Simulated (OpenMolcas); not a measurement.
# CuF (fluorocopper): HF/cc-pVTZ

We compute an optimisation with harmonic vibrations of CuF (fluorocopper). 

The calculation is run with OpenMolcas 26.06.

2 further runs of the same task are left out: 1 that didn't finish, 1 set aside as unsound or not needed. Runs told in other sessions of the task aren't counted.

**Experimental background.**

From Huber and Herzberg, Constants of Diatomic Molecules, for the gas: harmonic wavenumber 622.65 cm⁻¹.

The runs below are set against these values where they give the same quantity.

## Step 1: The system as given

CuF has 2 atoms, charge 0, and is taken as a singlet. As SMILES, `[F][Cu]`. The shape is that of a PBE0-D4/def2-TZVP optimisation. The run starts from this shape.

Bond lengths: F1–Cu2 1.765 Å.

## Step 2: An optimisation with harmonic vibrations at HF/cc-pVTZ

coord.xyz

```xyz
2

F      0.751010    -0.268940     0.377080
Cu    -0.751010     0.268940    -0.377080
```

run.inp

```
* CuF Hartree-Fock

&GATEWAY
 BasLib=$CurrDir
 Coord=coord.xyz
 Basis=cc-pVTZ
 Group=NoSym
>>> EXPORT MOLCAS_MAXITER=50
>>> Do While

&SEWARD

&SCF
 PrOrbitals=0

&SLAPAF
>>> EndDo
>>> COPY $Project.Opt.xyz $CurrDir/final.xyz
>>> COPY $Project.slapaf.h5 $CurrDir/final.slapaf.h5

&MCKINLEY

&MCLR
 Thermochemistry
 1
 1.0
 298.15
 End of PT
```

The basis set cc-pVTZ is read from a file made from the Basis Set Exchange's data (not shown).

Started as:

```
$ export MOLCAS_MEM=1860
$ pymolcas run.inp > run.log
```

What it wrote:

```text
--- Start Module: gateway ---

                                              &GATEWAY

                       available to each process: 1.9 GB of memory, 1 thread

 Basis Set     1 Label: F.CC-PVTZ
 Basis set is read from library:.
 basistype.tbl is not found

 Basis Set     2 Label: CU.CC-PVTZ
 Basis set is read from library:.
 basistype.tbl is not found

++    Symmetry information:
      ---------------------

                    Character Table for C1

                             E
                    a        1  x, y, xy, Rz, z, xz, Ry, yz, Rx, I
--

++    Basis set information:
      ----------------------

      Basis set label: F.CC-PVTZ.........

      Electronic valence basis set:
      ------------------
      Associated Effective Charge   9.000000 au
      Associated Actual Charge      9.000000 au
      Nuclear Model: Point charge

      Shell  nPrim  nBasis  Cartesian Spherical Contaminant
         s      10       4        X
         p       5       3        X
         d       2       2                 X
         f       1       1                 X

      Basis set label: CU.CC-PVTZ.........

      Electronic valence basis set:
      ------------------
      Associated Effective Charge  29.000000 au
      Associated Actual Charge     29.000000 au
      Nuclear Model: Point charge

      Shell  nPrim  nBasis  Cartesian Spherical Contaminant
         s      20       7        X
         p      16       6        X
         d       8       4                 X
         f       2       2                 X
         g       1       1                 X
--

++    Molecular structure info:
      -------------------------

                    ************************************************
                    **** Cartesian Coordinates / bohr, angstrom ****
                    ************************************************

     Center  Label                x              y              z                     x              y              z
        1      F1               1.419203      -0.508223       0.712578              0.751010      -0.268940       0.377080
        2      CU2             -1.419203       0.508223      -0.712578             -0.751010       0.268940      -0.377080
--

            Nuclear Potential Energy             78.26594492 au

--- Stop Module: gateway /rc=_RC_ALL_IS_WELL_ ---

>>> EXPORT MOLCAS_MAXITER = 50

--- Start Module: seward ---

                                              &SEWARD

                       available to each process: 1.9 GB of memory, 1 thread

               SEWARD will generate:
                  Multipole Moment integrals up to order  2
                  Kinetic Energy integrals
                  Nuclear Attraction integrals (point charge)
                  One-Electron Hamiltonian integrals
                  Velocity integrals
                  Orbital angular momentum around ( -0.7610   0.2725  -0.3821 )
                  Velocity quadrupole around ( -0.7610   0.2725  -0.3821 )
                  Two-Electron Repulsion integrals

                   Integrals are discarded if absolute value <: 1.00E-14
                   Integral cutoff threshold is set to       <: 1.00E-16

            Nuclear Potential Energy             78.26594492 au

      Basis set specifications :
      Symmetry species         a
      Basis functions           98

--- Stop Module: seward /rc=_RC_ALL_IS_WELL_ ---
--- Module seward spent 2 seconds ---

--- Start Module: scf ---

                                                &SCF

                       available to each process: 1.9 GB of memory, 1 thread

++    Input section:
      --------------

      Header of the integral files:

      Cartesian coordinates in angstrom:
      -----------------------------------------------------
      No.  Label        X            Y            Z
      -----------------------------------------------------
       1   F1         0.75101000  -0.26894000   0.37708000
       2   CU2       -0.75101000   0.26894000  -0.37708000
      -----------------------------------------------------
      Nuclear repulsion energy =   78.26594492
--

++    Orbital specifications:
      -----------------------

      Symmetry species               1
                                     a
      Frozen orbitals                0
      Occupied orbitals             19
      Secondary orbitals            79
      Deleted orbitals               0
      Total number of orbitals      98
      Number of basis functions     98
--

      Molecular charge                           0.000

++    Optimization specifications:
      ----------------------------

      SCF Algorithm: Conventional
      Minimized density differences are used
      Number of density matrices in core                 5
      Maximum number of NDDO SCF iterations            400
      Maximum number of HF SCF iterations              400
      Threshold for SCF energy change             1.00E-09
      Threshold for density matrix                1.00E-04
      Threshold for Fock matrix                   1.50E-04
      Threshold for linear dependence             1.00E-09
      Threshold at which DIIS is turned on        1.50E-01
      Maximum depth in the DIIS procedure                5
      Maximum depth in the BFGS Hessian update          30
      Threshold at which QNR/C2DIIS is turned on  7.50E-02
      Threshold for Norm(delta) (QNR/C2DIIS)      1.00E-03
      All orbitals punched on: SCFORB
--

      Input vectors read from INPORB
      Orbital file label: *Guess orbitals

++ Convergence information
                                   SCF        iterations: Energy and convergence statistics

[... 23 lines left out ...]
 *                                             SCF/KS-DFT Program, Final results                                             *
[... 37 lines left out ...]
      Dipole Moment (debye):
[... 75 lines left out ...]
 Convergence criterion on gradient/para.<=: 3.0E-04
[... 1 line left out ...]
 Convergence criterion on energy change <=: 0.0E+00
[... 34 lines left out ...]
Iter      Energy       Change     Norm      Max    Element    Max     Element     Final Energy Update Update   Index
[... 11 lines left out ...]
 Convergence not reached yet!
[... 71 lines left out ...]
       +  Value      Threshold Converged? +  Value      Threshold Converged? +
[... 57 lines left out ...]
Iter      Energy       Change     Norm      Max    Element    Max     Element     Final Energy Update Update   Index
[... 13 lines left out ...]
 Geometry is converged in   3 iterations to a Minimum Structure
[... 10 lines left out ...]
  NOTE: on convergence the final predicted structure will be printed here.
[... 10 lines left out ...]
 * Nuclear coordinates of the final structure / angstrom *
[... 102 lines left out ...]
++ Convergence information
[... 10 lines left out ...]
       Convergence after   2 Iterations
[... 4 lines left out ...]
 *                                                       Final Results                                                       *
[... 53 lines left out ...]
>>> COPY run.Opt.xyz final.xyz
[... 32 lines left out ...]
     SCF energy =                 -1738.4506526171
[... 39 lines left out ...]
      Perturbation no:    1 converged in    8 steps.
[... 21 lines left out ...]
      Perturbation no:    3 converged in    7 steps.
[... 19 lines left out ...]
      Perturbation no:    5 converged in    7 steps.
[... 19 lines left out ...]
      Perturbation no:    7 converged in    9 steps.
[... 17 lines left out ...]
      Perturbation no:    9 converged in    9 steps.
[... 130 lines left out ...]
 Thermal contributions to INTERNAL ENERGY:
[... 55 lines left out ...]
 Thermal contributions to INTERNAL ENERGY:
[... 55 lines left out ...]
 Thermal contributions to INTERNAL ENERGY:
[... 97 lines left out ...]
     SCF energy =                 -1738.4506526171
[... 39 lines left out ...]
      Perturbation no:    1 converged in    8 steps.
[... 21 lines left out ...]
      Perturbation no:    3 converged in    7 steps.
[... 19 lines left out ...]
      Perturbation no:    5 converged in    7 steps.

 Process perturbation number                     6
        Iteration         Delta     Res(kappa) Res(CI)
            1          0.0007401   0.2471579   0.0000000   0.0000000   0.0052214
            2          0.0000888   0.0675930   0.0000000   0.0000000   0.0006267
            3          0.0000218   0.0331747   0.0000000   0.0000000   0.0001540
            4          0.0000048   0.0188427   0.0000000   0.0000000   0.0000341
            5          0.0000010   0.0092509   0.0000000   0.0000000   0.0000072
            6          0.0000001   0.0020601   0.0000000   0.0000000   0.0000004
            7          0.0000000   0.0005962   0.0000000   0.0000000   0.0000000
      Perturbation no:    6 converged in    7 steps.

 Process perturbation number                     7
        Iteration         Delta     Res(kappa) Res(CI)
            1          0.1014128   2.9821340   0.0000000   0.0000000   1.4374468
            2          0.0079885   0.9953668   0.0000000   0.0000000   0.1132307
            3          0.0004649   0.2541087   0.0000000   0.0000000   0.0065899
[... 5 lines of this table left out ...]
            9          0.0000000   0.0002041   0.0000000   0.0000000   0.0000000
      Perturbation no:    7 converged in    9 steps.

 Process perturbation number                     8
        Iteration         Delta     Res(kappa) Res(CI)
            1          0.0468019   2.2011163   0.0000000   0.0000000   0.6179236
            2          0.0073263   0.8108910   0.0000000   0.0000000   0.0967289
            3          0.0005805   0.2635756   0.0000000   0.0000000   0.0076648
[... 5 lines of this table left out ...]
            9          0.0000000   0.0001544   0.0000000   0.0000000   0.0000000
      Perturbation no:    8 converged in    9 steps.

 Process perturbation number                     9
        Iteration         Delta     Res(kappa) Res(CI)
            1          0.0560384   2.3247849   0.0000000   0.0000000   0.7476059
            2          0.0086035   0.9122163   0.0000000   0.0000000   0.1147793
            3          0.0005647   0.2651788   0.0000000   0.0000000   0.0075342
[... 5 lines of this table left out ...]
            9          0.0000000   0.0001793   0.0000000   0.0000000   0.0000000
      Perturbation no:    9 converged in    9 steps.

      ************************************
      * Harmonic frequencies in cm-1     *
      * Intensities in km/mole           *
      * No correction due to curvilinear *
      * representations has been done    *
      ************************************

    Symmetry a
   ==============

                        1         2         3         4         5         6

     Frequency:       i17.23    i17.22     i0.00      0.00      0.00    570.64

     Intensity:    3.709E+01 3.709E+01 9.354E-21 3.530E-21 1.116E-21 6.487E+01
[... 7 lines of this table left out ...]
     CU2        z   -0.11063  -0.23672   0.16618   0.56601   0.39139   0.12351

++ Principal components of the normal modes
   ----------------------------------------

   (Only contributions larger than 0.50 times the maximum are printed)

      Mode      1
        Frequency:          i17.23 cm-1
      ---------------------------------
        Ryz                     -1.0000
        Rxy                     -0.9081
      ---------------------------------

      Mode      2
        Frequency:          i17.22 cm-1
      ---------------------------------
        Ryz                     -1.0000
      ---------------------------------

      Mode      3
        Frequency:           i0.00 cm-1
      ---------------------------------
        Ryz                      1.0000
        Tx                       0.8811
      ---------------------------------

      Mode      4
        Frequency:            0.00 cm-1
      ---------------------------------
        Tz                       1.0000
        Ty                       0.7457
        Ryz                     -0.5540
      ---------------------------------

      Mode      5
        Frequency:            0.00 cm-1
      ---------------------------------
        Ryz                      1.0000
      ---------------------------------

      Mode      6
        Frequency:          570.64 cm-1
      ---------------------------------
        Bond CU2 F1             -1.0000
      ---------------------------------
--

++ Thermochemistry

 *********************
 *                   *
 *  THERMOCHEMISTRY  *
 *                   *
 *********************

 Mass-centered Coordinates (angstrom):
 ********************************************************
 Label        X           Y           Z          Mass
 --------------------------------------------------------
 F1         0.000000   -0.000000    1.393980     18.99840
 CU2        0.000000   -0.000000   -0.420842     62.92960
 --------------------------------------------------------
 Molecular mass:   81.928001
 Rotational Constants (cm-1):    0.3507    0.3507**********
 Rotational Constants (GHz) :   10.5150   10.5150**********
 Rotational temperatures (K):    0.5046    0.5046**********
 Rotational Symmetry factor:  1
 Vibrational temperature (K):
    821.02
 Number of trans. and rot. degrees of freedom:  6
 ZPVE                 0.816 kcal/mol      0.001300 au.
 ZPVE corrected energy                -1738.449353 au.

 *****************************************************
 Temperature =   298.15 kelvin, Pressure =   1.00 atm
 -----------------------------------------------------
 Molecular Partition Function and Molar Entropy:
                        q/V (M**-3)    S(kcal/mol*K)
 Electronic            1.000000E+00        0.000
 Translational         2.268825E+28       39.124
 Rotational            2.316121E-04      -13.653
 Vibrational           2.695374E-01        0.503
 TOTAL                 1.416385E+24       25.974

 Thermal contributions to INTERNAL ENERGY:
 Electronic           0.000 kcal/mol      0.000000 au.
 Translational        0.889 kcal/mol      0.001416 au.
 Rotational           0.889 kcal/mol      0.001416 au.
 Vibrational          0.927 kcal/mol      0.001477 au.
 TOTAL                2.704 kcal/mol      0.004309 au.

 Thermal contributions to
 ENTHALPY             3.297 kcal/mol      0.005254 au.
 GIBBS FREE ENERGY   -4.447 kcal/mol     -0.007087 au.

 Sum of energy and thermal contributions
 INTERNAL ENERGY                      -1738.446343 au.
 ENTHALPY                             -1738.445399 au.
 GIBBS FREE ENERGY                    -1738.457740 au.
 -----------------------------------------------------
--

 ************************************
 *       Polarizabilities           *
 ************************************

       12.0172040950970036
       -0.2887212836514257     11.3143475922367465
        0.4048152808807809     -0.1449661411024731     11.4142118338317289

++    Isotopic shifts:
      ----------------

 ****************************************
 * Isotope shifted frequencies in cm-1  *
 ****************************************

  Single substitutions:
  -----------------------

  Full substitutions:
  -----------------------

 Masses:
 =======
  19  65

 Frequencies:
 ============
                         1         2         3         4         5         6

            Freq.     i17.16    i17.16     i0.00      0.00      0.00    568.60

--

      The response parameters are written to the file RESP.
--- Stop Module: mclr /rc=_RC_ALL_IS_WELL_ ---
--- Module mclr spent 1 second ---

.##################.
.# Happy landing! #.
.##################.

    Timing: Wall=43.50 User=37.07 System=6.39
```

It took 44 s on 1 thread of Arm Neoverse V2, shared host; peak memory 0.55 GiB.

## Step 3: Outcome

Level: HF/cc-pVTZ.

| quantity | value |
| --- | --- |
| total energy | -1738.45065 Eh |
| dipole moment | 6.50 D |
| HOMO energy | -11.91 eV |
| LUMO energy | -0.30 eV |
| HOMO–LUMO gap | 11.61 eV |
| harmonic wavenumber | 571 cm⁻¹ |
| zero-point energy | 3.4 kJ/mol |

In words: At the final geometry: Bond lengths: F1–Cu2 1.815 Å. The one mode is real, so the shape is a minimum at this level. Experiment gives 623 cm⁻¹ for the harmonic wavenumber (Huber and Herzberg, Constants of Diatomic Molecules), so the computed value is 52 cm⁻¹ (8 %) too low.
